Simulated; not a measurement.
# GeO₂ (singlet): PBE, r2SCAN, PBE0, B3LYP, wB97M-V, B2PLYP over vertical spin and charge gaps and displaced geometries, cc-pVDZ, part 2 of 3

Gaussian basis; cc-pVDZ, all electrons in the functionals, frozen cores in the correlation of double hybrids and RPA. Earlier steps stand in the parts before.

## (16) PBE0, displaced geometry v2

Input file in.yaml:

```yaml
crystal:
  periodic: [false, false, false]
  atoms:
    - {symbol: Ge, position_ang: [0.084376, 0.005225, 1.540898]}
    - {symbol: O, position_ang: [-0.080498, 0.013599, -0.120509]}
    - {symbol: O, position_ang: [-0.003878, -0.018825, -1.420389]}
basis:
  gaussian: {orbitals: cc-pVDZ}
magnetization: {spin_polarized: true, initial_magnetization: 0}
hamiltonian: {xc: {name: PBE0}}
output: {forces: true, orbitals: {seedname: orbitals}}
```

Launch:

```sh
$ dft run in.yaml --threads 1 --pin off --events-out ev --progress --plain --max-ram 2393MiB
```

What it wrote (excerpt; [...] marks lines left out):

```text
Functional definition: PBE0
  name "PBE0"
  cite "Adamo & Barone, J. Chem. Phys. 110, 6158 (1999) doi:10.1063/1.478522"
  cite "Perdew, Burke & Ernzerhof, Phys. Rev. Lett. 77, 3865 (1996) doi:10.1103/PhysRevLett.77.3865"
  parent pbe
[...]
591 factors; integrals over basis functions are off by at most 6.4e-4 eV
[...]
reference -60595.87725148 eV, -2226.8574156312 hartree; 24, 24 occupied and 31, 31 virtual orbitals, 591 factors
Total energy: -60595.87725148 eV, -2226.8574156312 hartree
Atom 0 at     0.084376     0.005225     1.540898 Å, force    -0.016468     0.021817     1.357633 eV/Å
Atom 1 at    -0.080498     0.013599    -0.120509 Å, force     0.248094    -0.074689    -2.008713 eV/Å
Atom 2 at    -0.003878    -0.018825    -1.420389 Å, force    -0.231625     0.052872     0.651080 eV/Å
Dipole moment:     0.071420    -0.001561     0.869775 e Å
```

Run time: 6.5 s. Hardware: 1 thread of Arm Neoverse V2, shared host.

From the report: ⟨S²⟩ of the determinant 0.080 (pure singlet: 0.00).

From charge 0, singlet: +0.7 kcal/mol.

## (17) B3LYP, charge 0, singlet

Input file in.yaml:

```yaml
crystal:
  periodic: [false, false, false]
  atoms:
    - {symbol: Ge, position_ang: [0.000000, 0.000000, 1.545900]}
    - {symbol: O, position_ang: [0.000000, 0.000000, -0.127100]}
    - {symbol: O, position_ang: [0.000000, 0.000000, -1.418800]}
basis:
  gaussian: {orbitals: cc-pVDZ}
magnetization: {spin_polarized: true, initial_magnetization: 0}
hamiltonian: {xc: {name: B3LYP}}
```

Launched as before.

What it wrote (excerpt; [...] marks lines left out):

```text
Functional definition: B3LYP
  name "B3LYP"
  cite "Stephens, Devlin, Chabalowski & Frisch, J. Phys. Chem. 98, 11623 (1994) doi:10.1021/j100096a001"
  cite "Becke, Phys. Rev. A 38, 3098 (1988) doi:10.1103/PhysRevA.38.3098"
  cite "Lee, Yang & Parr, Phys. Rev. B 37, 785 (1988) doi:10.1103/PhysRevB.37.785"
  cite "Vosko, Wilk & Nusair, Can. J. Phys. 58, 1200 (1980) doi:10.1139/p80-159"
[...]
591 factors; integrals over basis functions are off by at most 1.0e-3 eV
[...]
mean field -60608.72442067 eV, -2227.3295403907 hartree, gradient 2.7e-6 eV, S^2 0.000000; 2 other end points of the search recorded, 0 dependent functions left out
reference -60608.72458007 eV, -2227.3295462485 hartree; 24, 24 occupied and 31, 31 virtual orbitals, 591 factors
Total energy: -60608.72458007 eV, -2227.3295462485 hartree
```

Wall time 3.6 s (1 thread of Arm Neoverse V2, shared host).

From the report: ⟨S²⟩ of the determinant 0.000 (pure singlet: 0.00).

## (18) B3LYP, charge 0, triplet

in.yaml, as its differences from that of step 17:

```diff
@@ -8,3 +8,3 @@
   gaussian: {orbitals: cc-pVDZ}
-magnetization: {spin_polarized: true, initial_magnetization: 0}
+magnetization: {spin_polarized: true, initial_magnetization: 2}
 hamiltonian: {xc: {name: B3LYP}}
```

The command is unchanged.

What it wrote (excerpt; [...] marks lines left out):

```text
Functional definition: B3LYP
  name "B3LYP"
  cite "Stephens, Devlin, Chabalowski & Frisch, J. Phys. Chem. 98, 11623 (1994) doi:10.1021/j100096a001"
  cite "Becke, Phys. Rev. A 38, 3098 (1988) doi:10.1103/PhysRevA.38.3098"
  cite "Lee, Yang & Parr, Phys. Rev. B 37, 785 (1988) doi:10.1103/PhysRevB.37.785"
  cite "Vosko, Wilk & Nusair, Can. J. Phys. 58, 1200 (1980) doi:10.1139/p80-159"
[...]
591 factors; integrals over basis functions are off by at most 1.0e-3 eV
[...]
mean field -60607.26818911 eV, -2227.2760248681 hartree, gradient 7.8e-6 eV, S^2 2.005672; 5 other end points of the search recorded, 0 dependent functions left out
reference -60607.26835892 eV, -2227.2760311085 hartree; 25, 23 occupied and 30, 32 virtual orbitals, 591 factors
Total energy: -60607.26835892 eV, -2227.2760311085 hartree
```

Run time: 6 s. Hardware: 1 thread of Arm Neoverse V2, shared host.

From the report: ⟨S²⟩ of the determinant 2.006 (pure triplet: 2.00).

From charge 0, singlet: +33.6 kcal/mol.

## (19) B3LYP, charge 1, doublet

in.yaml, as its differences from that of step 18:

```diff
@@ -8,3 +8,4 @@
   gaussian: {orbitals: cc-pVDZ}
-magnetization: {spin_polarized: true, initial_magnetization: 2}
+total_charge: 1
+magnetization: {spin_polarized: true, initial_magnetization: 1}
 hamiltonian: {xc: {name: B3LYP}}
```

The command is unchanged.

What it wrote (excerpt; [...] marks lines left out):

```text
Functional definition: B3LYP
  name "B3LYP"
  cite "Stephens, Devlin, Chabalowski & Frisch, J. Phys. Chem. 98, 11623 (1994) doi:10.1021/j100096a001"
  cite "Becke, Phys. Rev. A 38, 3098 (1988) doi:10.1103/PhysRevA.38.3098"
  cite "Lee, Yang & Parr, Phys. Rev. B 37, 785 (1988) doi:10.1103/PhysRevB.37.785"
  cite "Vosko, Wilk & Nusair, Can. J. Phys. 58, 1200 (1980) doi:10.1139/p80-159"
[...]
591 factors; integrals over basis functions are off by at most 1.0e-3 eV
[...]
mean field -60600.34641270 eV, -2227.0216542768 hartree, gradient 2.4e-5 eV, S^2 0.755936; 6 other end points of the search recorded, 0 dependent functions left out
reference -60600.34658615 eV, -2227.0216606509 hartree; 24, 23 occupied and 31, 32 virtual orbitals, 591 factors
Total energy: -60600.34658615 eV, -2227.0216606509 hartree
```

Run time: 12 s. Hardware: 1 thread of Arm Neoverse V2, shared host.

From the report: ⟨S²⟩ of the determinant 0.756 (pure doublet: 0.75).

From charge 0, singlet: +193.2 kcal/mol.

## (20) B3LYP, displaced geometry v1

Input file in.yaml:

```yaml
crystal:
  periodic: [false, false, false]
  atoms:
    - {symbol: Ge, position_ang: [-0.015433, -0.009008, 1.567540]}
    - {symbol: O, position_ang: [-0.016266, -0.025151, -0.116613]}
    - {symbol: O, position_ang: [0.031698, 0.034159, -1.450927]}
basis:
  gaussian: {orbitals: cc-pVDZ}
magnetization: {spin_polarized: true, initial_magnetization: 0}
hamiltonian: {xc: {name: B3LYP}}
```

The command is unchanged.

What it wrote (excerpt; [...] marks lines left out):

```text
Functional definition: B3LYP
  name "B3LYP"
  cite "Stephens, Devlin, Chabalowski & Frisch, J. Phys. Chem. 98, 11623 (1994) doi:10.1021/j100096a001"
  cite "Becke, Phys. Rev. A 38, 3098 (1988) doi:10.1103/PhysRevA.38.3098"
  cite "Lee, Yang & Parr, Phys. Rev. B 37, 785 (1988) doi:10.1103/PhysRevB.37.785"
  cite "Vosko, Wilk & Nusair, Can. J. Phys. 58, 1200 (1980) doi:10.1139/p80-159"
[...]
591 factors; integrals over basis functions are off by at most 7.6e-4 eV
[...]
mean field -60608.71754328 eV, -2227.3292876512 hartree, gradient 7.2e-6 eV, S^2 0.000000; 3 other end points of the search recorded, 0 dependent functions left out
reference -60608.71770292 eV, -2227.3292935178 hartree; 24, 24 occupied and 31, 31 virtual orbitals, 591 factors
Total energy: -60608.71770292 eV, -2227.3292935178 hartree
```

It took 3.8 s on 1 thread of Arm Neoverse V2, shared host.

From the report: ⟨S²⟩ of the determinant 0.000 (pure singlet: 0.00).

From charge 0, singlet: +0.2 kcal/mol.

## (21) B3LYP, displaced geometry v2

Input file in.yaml:

```yaml
crystal:
  periodic: [false, false, false]
  atoms:
    - {symbol: Ge, position_ang: [0.084376, 0.005225, 1.540898]}
    - {symbol: O, position_ang: [-0.080498, 0.013599, -0.120509]}
    - {symbol: O, position_ang: [-0.003878, -0.018825, -1.420389]}
basis:
  gaussian: {orbitals: cc-pVDZ}
magnetization: {spin_polarized: true, initial_magnetization: 0}
hamiltonian: {xc: {name: B3LYP}}
```

The command is unchanged.

What it wrote (excerpt; [...] marks lines left out):

```text
Functional definition: B3LYP
  name "B3LYP"
  cite "Stephens, Devlin, Chabalowski & Frisch, J. Phys. Chem. 98, 11623 (1994) doi:10.1021/j100096a001"
  cite "Becke, Phys. Rev. A 38, 3098 (1988) doi:10.1103/PhysRevA.38.3098"
  cite "Lee, Yang & Parr, Phys. Rev. B 37, 785 (1988) doi:10.1103/PhysRevB.37.785"
  cite "Vosko, Wilk & Nusair, Can. J. Phys. 58, 1200 (1980) doi:10.1139/p80-159"
[...]
591 factors; integrals over basis functions are off by at most 6.4e-4 eV
[...]
mean field -60608.69939562 eV, -2227.3286207369 hartree, gradient 2.1e-6 eV, S^2 0.000000; 3 other end points of the search recorded, 0 dependent functions left out
reference -60608.69955564 eV, -2227.3286266176 hartree; 24, 24 occupied and 31, 31 virtual orbitals, 591 factors
Total energy: -60608.69955564 eV, -2227.3286266176 hartree
```

Run time: 3.8 s. Hardware: 1 thread of Arm Neoverse V2, shared host.

From the report: ⟨S²⟩ of the determinant 0.000 (pure singlet: 0.00).

From charge 0, singlet: +0.6 kcal/mol.

## (22) wB97M-V, charge 0, singlet

Input file in.yaml:

```yaml
crystal:
  periodic: [false, false, false]
  atoms:
    - {symbol: Ge, position_ang: [0.000000, 0.000000, 1.545900]}
    - {symbol: O, position_ang: [0.000000, 0.000000, -0.127100]}
    - {symbol: O, position_ang: [0.000000, 0.000000, -1.418800]}
basis:
  gaussian: {orbitals: cc-pVDZ}
magnetization: {spin_polarized: true, initial_magnetization: 0}
hamiltonian: {xc: {name: wB97M-V}}
output: {orbitals: {seedname: orbitals}}
```

Launched as before.

What it wrote (excerpt; [...] marks lines left out):

```text
Functional definition: wB97M-V
  name "wB97M-V"
  cite "Mardirossian & Head-Gordon, J. Chem. Phys. 144, 214110 (2016) doi:10.1063/1.4952647"
  cite "Becke, J. Chem. Phys. 107, 8554 (1997) doi:10.1063/1.475007"
  cite "Vydrov & Van Voorhis, J. Chem. Phys. 133, 244103 (2010) doi:10.1063/1.3521275"
  # Of w^i u^j: cxij and so on, Table III.
[...]
  gx(w, u) = 1 - cx + cx01*u + cx10*w
[...]
591 factors; integrals over basis functions are off by at most 1.0e-3 eV
131 factors; integrals over basis functions are off by at most 5.7e-6 eV
[...]
mean field -60602.99257744 eV, -2227.1188990370 hartree, gradient 3.4e-6 eV, S^2 0.042989; 4 other end points of the search recorded, 0 dependent functions left out
reference -60602.99260449 eV, -2227.1189000312 hartree; 24, 24 occupied and 31, 31 virtual orbitals, 591 factors
Total energy: -60602.99260449 eV, -2227.1189000312 hartree
```

Wall time 26 s (1 thread of Arm Neoverse V2, shared host).

From the report: ⟨S²⟩ of the determinant 0.043 (pure singlet: 0.00).

## (23) wB97M-V, charge 0, triplet

in.yaml, as its differences from that of step 22:

```diff
@@ -8,3 +8,3 @@
   gaussian: {orbitals: cc-pVDZ}
-magnetization: {spin_polarized: true, initial_magnetization: 0}
+magnetization: {spin_polarized: true, initial_magnetization: 2}
 hamiltonian: {xc: {name: wB97M-V}}
```

Launched as before.

What it wrote (excerpt; [...] marks lines left out):

```text
Functional definition: wB97M-V
  name "wB97M-V"
  cite "Mardirossian & Head-Gordon, J. Chem. Phys. 144, 214110 (2016) doi:10.1063/1.4952647"
  cite "Becke, J. Chem. Phys. 107, 8554 (1997) doi:10.1063/1.475007"
  cite "Vydrov & Van Voorhis, J. Chem. Phys. 133, 244103 (2010) doi:10.1063/1.3521275"
  # Of w^i u^j: cxij and so on, Table III.
[...]
  gx(w, u) = 1 - cx + cx01*u + cx10*w
[...]
591 factors; integrals over basis functions are off by at most 1.0e-3 eV
131 factors; integrals over basis functions are off by at most 5.7e-6 eV
[...]
mean field -60601.88680096 eV, -2227.0782625011 hartree, gradient 5.6e-6 eV, S^2 2.005679; 3 other end points of the search recorded, 0 dependent functions left out
reference -60601.88682671 eV, -2227.0782634475 hartree; 25, 23 occupied and 30, 32 virtual orbitals, 591 factors
Total energy: -60601.88682671 eV, -2227.0782634475 hartree
```

Run time: 27 s. Hardware: 1 thread of Arm Neoverse V2, shared host.

From the report: ⟨S²⟩ of the determinant 2.006 (pure triplet: 2.00).

From charge 0, singlet: +25.5 kcal/mol.

## (24) wB97M-V, charge 1, doublet

in.yaml, as its differences from that of step 23:

```diff
@@ -8,3 +8,4 @@
   gaussian: {orbitals: cc-pVDZ}
-magnetization: {spin_polarized: true, initial_magnetization: 2}
+total_charge: 1
+magnetization: {spin_polarized: true, initial_magnetization: 1}
 hamiltonian: {xc: {name: wB97M-V}}
```

The command is unchanged.

What it wrote (excerpt; [...] marks lines left out):

```text
Functional definition: wB97M-V
  name "wB97M-V"
  cite "Mardirossian & Head-Gordon, J. Chem. Phys. 144, 214110 (2016) doi:10.1063/1.4952647"
  cite "Becke, J. Chem. Phys. 107, 8554 (1997) doi:10.1063/1.475007"
  cite "Vydrov & Van Voorhis, J. Chem. Phys. 133, 244103 (2010) doi:10.1063/1.3521275"
  # Of w^i u^j: cxij and so on, Table III.
[...]
  gx(w, u) = 1 - cx + cx01*u + cx10*w
[...]
591 factors; integrals over basis functions are off by at most 1.0e-3 eV
131 factors; integrals over basis functions are off by at most 5.7e-6 eV
[...]
mean field -60595.03920207 eV, -2226.8266178833 hartree, gradient 3.2e-5 eV, S^2 0.755403; 2 other end points of the search recorded, 0 dependent functions left out
reference -60595.03923007 eV, -2226.8266189123 hartree; 24, 23 occupied and 31, 32 virtual orbitals, 591 factors
Total energy: -60595.03923007 eV, -2226.8266189123 hartree
```

Run time: 24 s. Hardware: 1 thread of Arm Neoverse V2, shared host.

From the report: ⟨S²⟩ of the determinant 0.755 (pure doublet: 0.75).

From charge 0, singlet: +183.4 kcal/mol.

## (25) wB97M-V, displaced geometry v1

Input file in.yaml:

```yaml
crystal:
  periodic: [false, false, false]
  atoms:
    - {symbol: Ge, position_ang: [-0.015433, -0.009008, 1.567540]}
    - {symbol: O, position_ang: [-0.016266, -0.025151, -0.116613]}
    - {symbol: O, position_ang: [0.031698, 0.034159, -1.450927]}
basis:
  gaussian: {orbitals: cc-pVDZ}
magnetization: {spin_polarized: true, initial_magnetization: 0}
hamiltonian: {xc: {name: wB97M-V}}
output: {orbitals: {seedname: orbitals}}
```

Launched as before.

What it wrote (excerpt; [...] marks lines left out):

```text
Functional definition: wB97M-V
  name "wB97M-V"
  cite "Mardirossian & Head-Gordon, J. Chem. Phys. 144, 214110 (2016) doi:10.1063/1.4952647"
  cite "Becke, J. Chem. Phys. 107, 8554 (1997) doi:10.1063/1.475007"
  cite "Vydrov & Van Voorhis, J. Chem. Phys. 133, 244103 (2010) doi:10.1063/1.3521275"
  # Of w^i u^j: cxij and so on, Table III.
[...]
  gx(w, u) = 1 - cx + cx01*u + cx10*w
[...]
591 factors; integrals over basis functions are off by at most 7.6e-4 eV
132 factors; integrals over basis functions are off by at most 6.9e-6 eV
[...]
mean field -60602.98075659 eV, -2227.1184646289 hartree, gradient 8.6e-6 eV, S^2 0.001477; 6 other end points of the search recorded, 0 dependent functions left out
reference -60602.98078387 eV, -2227.1184656314 hartree; 24, 24 occupied and 31, 31 virtual orbitals, 591 factors
Total energy: -60602.98078387 eV, -2227.1184656314 hartree
```

It took 76 s on 1 thread of Arm Neoverse V2, shared host; peak memory 0.25 GiB.

From the report: ⟨S²⟩ of the determinant 0.001 (pure singlet: 0.00).

From charge 0, singlet: +0.3 kcal/mol.

## (26) wB97M-V, displaced geometry v2

Input file in.yaml:

```yaml
crystal:
  periodic: [false, false, false]
  atoms:
    - {symbol: Ge, position_ang: [0.084376, 0.005225, 1.540898]}
    - {symbol: O, position_ang: [-0.080498, 0.013599, -0.120509]}
    - {symbol: O, position_ang: [-0.003878, -0.018825, -1.420389]}
basis:
  gaussian: {orbitals: cc-pVDZ}
magnetization: {spin_polarized: true, initial_magnetization: 0}
hamiltonian: {xc: {name: wB97M-V}}
output: {forces: true, orbitals: {seedname: orbitals}}
```

The command is unchanged.

What it wrote (excerpt; [...] marks lines left out):

```text
Functional definition: wB97M-V
  name "wB97M-V"
  cite "Mardirossian & Head-Gordon, J. Chem. Phys. 144, 214110 (2016) doi:10.1063/1.4952647"
  cite "Becke, J. Chem. Phys. 107, 8554 (1997) doi:10.1063/1.475007"
  cite "Vydrov & Van Voorhis, J. Chem. Phys. 133, 244103 (2010) doi:10.1063/1.3521275"
  # Of w^i u^j: cxij and so on, Table III.
[...]
  gx(w, u) = 1 - cx + cx01*u + cx10*w
[...]
reference -60602.97642410 eV, -2227.1183054128 hartree; 24, 24 occupied and 31, 31 virtual orbitals, 591 factors
Total energy: -60602.97642410 eV, -2227.1183054128 hartree
Atom 0 at     0.084376     0.005225     1.540898 Å, force    -0.081881     0.023311     0.565673 eV/Å
Atom 1 at    -0.080498     0.013599    -0.120509 Å, force     0.242672    -0.050142    -0.300797 eV/Å
Atom 2 at    -0.003878    -0.018825    -1.420389 Å, force    -0.160791     0.026831    -0.264876 eV/Å
Dipole moment:     0.074987    -0.000434     1.000693 e Å
```

It took 32 s on 1 thread of Arm Neoverse V2, shared host.

From the report: ⟨S²⟩ of the determinant 0.025 (pure singlet: 0.00).

From charge 0, singlet: +0.4 kcal/mol.

## (27) B2PLYP, charge 0, singlet

Input file in.yaml:

```yaml
crystal:
  periodic: [false, false, false]
  atoms:
    - {symbol: Ge, position_ang: [0.000000, 0.000000, 1.545900]}
    - {symbol: O, position_ang: [0.000000, 0.000000, -0.127100]}
    - {symbol: O, position_ang: [0.000000, 0.000000, -1.418800]}
basis:
  gaussian: {orbitals: cc-pVDZ}
magnetization: {spin_polarized: true, initial_magnetization: 0}
hamiltonian: {xc: {name: B2PLYP}}
correlation: {electrons: outside_noble_gas}
```

Same command.

What it wrote (excerpt; [...] marks lines left out):

```text
Functional definition: B2PLYP
  name "B2PLYP"
  cite "Grimme, J. Chem. Phys. 124, 034108 (2006) doi:10.1063/1.2148954"
  cite "Becke, Phys. Rev. A 38, 3098 (1988) doi:10.1103/PhysRevA.38.3098"
  cite "Lee, Yang & Parr, Phys. Rev. B 37, 785 (1988) doi:10.1103/PhysRevB.37.785"
[...]
591 factors; integrals over basis functions are off by at most 1.0e-3 eV
[...]
mean field -60588.34351536 eV, -2226.5805559350 hartree, gradient 3.3e-6 eV, S^2 0.584858; 8 other end points of the search recorded, 0 dependent functions left out
16 core orbitals not correlated: weight in the atoms' cores, before any rotation towards them, 0.951 or more for the frozen orbitals, at most 0.042 for the correlated occupied ones
reference -60588.34361950 eV, -2226.5805597622 hartree; 8, 8 occupied and 31, 31 virtual orbitals, 591 factors
second order -15.38144380 eV of doubles, -0.00000000 eV of singles
Total energy: -60592.49660932 eV, -2226.7331793233 hartree
```

Run time: 16 s. Hardware: 1 thread of Arm Neoverse V2, shared host.

From the report: ⟨S²⟩ of the determinant 0.585 (pure singlet: 0.00). The determinant is far from a pure spin state, so its energy mixes those of several spin states (harmless only where they are near-degenerate, as at dissociation).

## (28) B2PLYP, charge 0, triplet

in.yaml, as its differences from that of step 27:

```diff
@@ -8,3 +8,3 @@
   gaussian: {orbitals: cc-pVDZ}
-magnetization: {spin_polarized: true, initial_magnetization: 0}
+magnetization: {spin_polarized: true, initial_magnetization: 2}
 hamiltonian: {xc: {name: B2PLYP}}
```

Same command.

What it wrote (excerpt; [...] marks lines left out):

```text
Functional definition: B2PLYP
  name "B2PLYP"
  cite "Grimme, J. Chem. Phys. 124, 034108 (2006) doi:10.1063/1.2148954"
  cite "Becke, Phys. Rev. A 38, 3098 (1988) doi:10.1103/PhysRevA.38.3098"
  cite "Lee, Yang & Parr, Phys. Rev. B 37, 785 (1988) doi:10.1103/PhysRevB.37.785"
[...]
591 factors; integrals over basis functions are off by at most 1.0e-3 eV
[...]
mean field -60587.67852271 eV, -2226.5561179061 hartree, gradient 2.2e-6 eV, S^2 2.011278; 4 other end points of the search recorded, 0 dependent functions left out
16 core orbitals not correlated: weight in the atoms' cores, before any rotation towards them, 0.922 or more for the frozen orbitals, at most 0.070 for the correlated occupied ones
reference -60587.67862521 eV, -2226.5561216728 hartree; 9, 7 occupied and 30, 32 virtual orbitals, 591 factors
second order -13.36861883 eV of doubles, -0.00000000 eV of singles
Total energy: -60591.28815229 eV, -2226.6887693465 hartree
```

Wall time 8 s (1 thread of Arm Neoverse V2, shared host).

From the report: ⟨S²⟩ of the determinant 2.011 (pure triplet: 2.00).

From charge 0, singlet: +27.9 kcal/mol.

## (29) B2PLYP, charge 1, doublet

in.yaml, as its differences from that of step 28:

```diff
@@ -8,3 +8,4 @@
   gaussian: {orbitals: cc-pVDZ}
-magnetization: {spin_polarized: true, initial_magnetization: 2}
+total_charge: 1
+magnetization: {spin_polarized: true, initial_magnetization: 1}
 hamiltonian: {xc: {name: B2PLYP}}
```

Same command.

What it wrote (excerpt; [...] marks lines left out):

```text
Functional definition: B2PLYP
  name "B2PLYP"
  cite "Grimme, J. Chem. Phys. 124, 034108 (2006) doi:10.1063/1.2148954"
  cite "Becke, Phys. Rev. A 38, 3098 (1988) doi:10.1103/PhysRevA.38.3098"
  cite "Lee, Yang & Parr, Phys. Rev. B 37, 785 (1988) doi:10.1103/PhysRevB.37.785"
[...]
591 factors; integrals over basis functions are off by at most 1.0e-3 eV
[...]
mean field -60580.88496528 eV, -2226.3064592752 hartree, gradient 5.6e-6 eV, S^2 0.756349; 2 other end points of the search recorded, 0 dependent functions left out
16 core orbitals not correlated: weight in the atoms' cores, before any rotation towards them, 0.971 or more for the frozen orbitals, at most 0.021 for the correlated occupied ones
reference -60580.88507425 eV, -2226.3064632800 hartree; 8, 7 occupied and 31, 32 virtual orbitals, 591 factors
second order -13.53775369 eV of doubles, -0.00000000 eV of singles
Total energy: -60584.54026775 eV, -2226.4407891634 hartree
```

Wall time 9.5 s (1 thread of Arm Neoverse V2, shared host).

From the report: ⟨S²⟩ of the determinant 0.756 (pure doublet: 0.75).

From charge 0, singlet: +183.5 kcal/mol.

(Continued in part 3 of 3.)
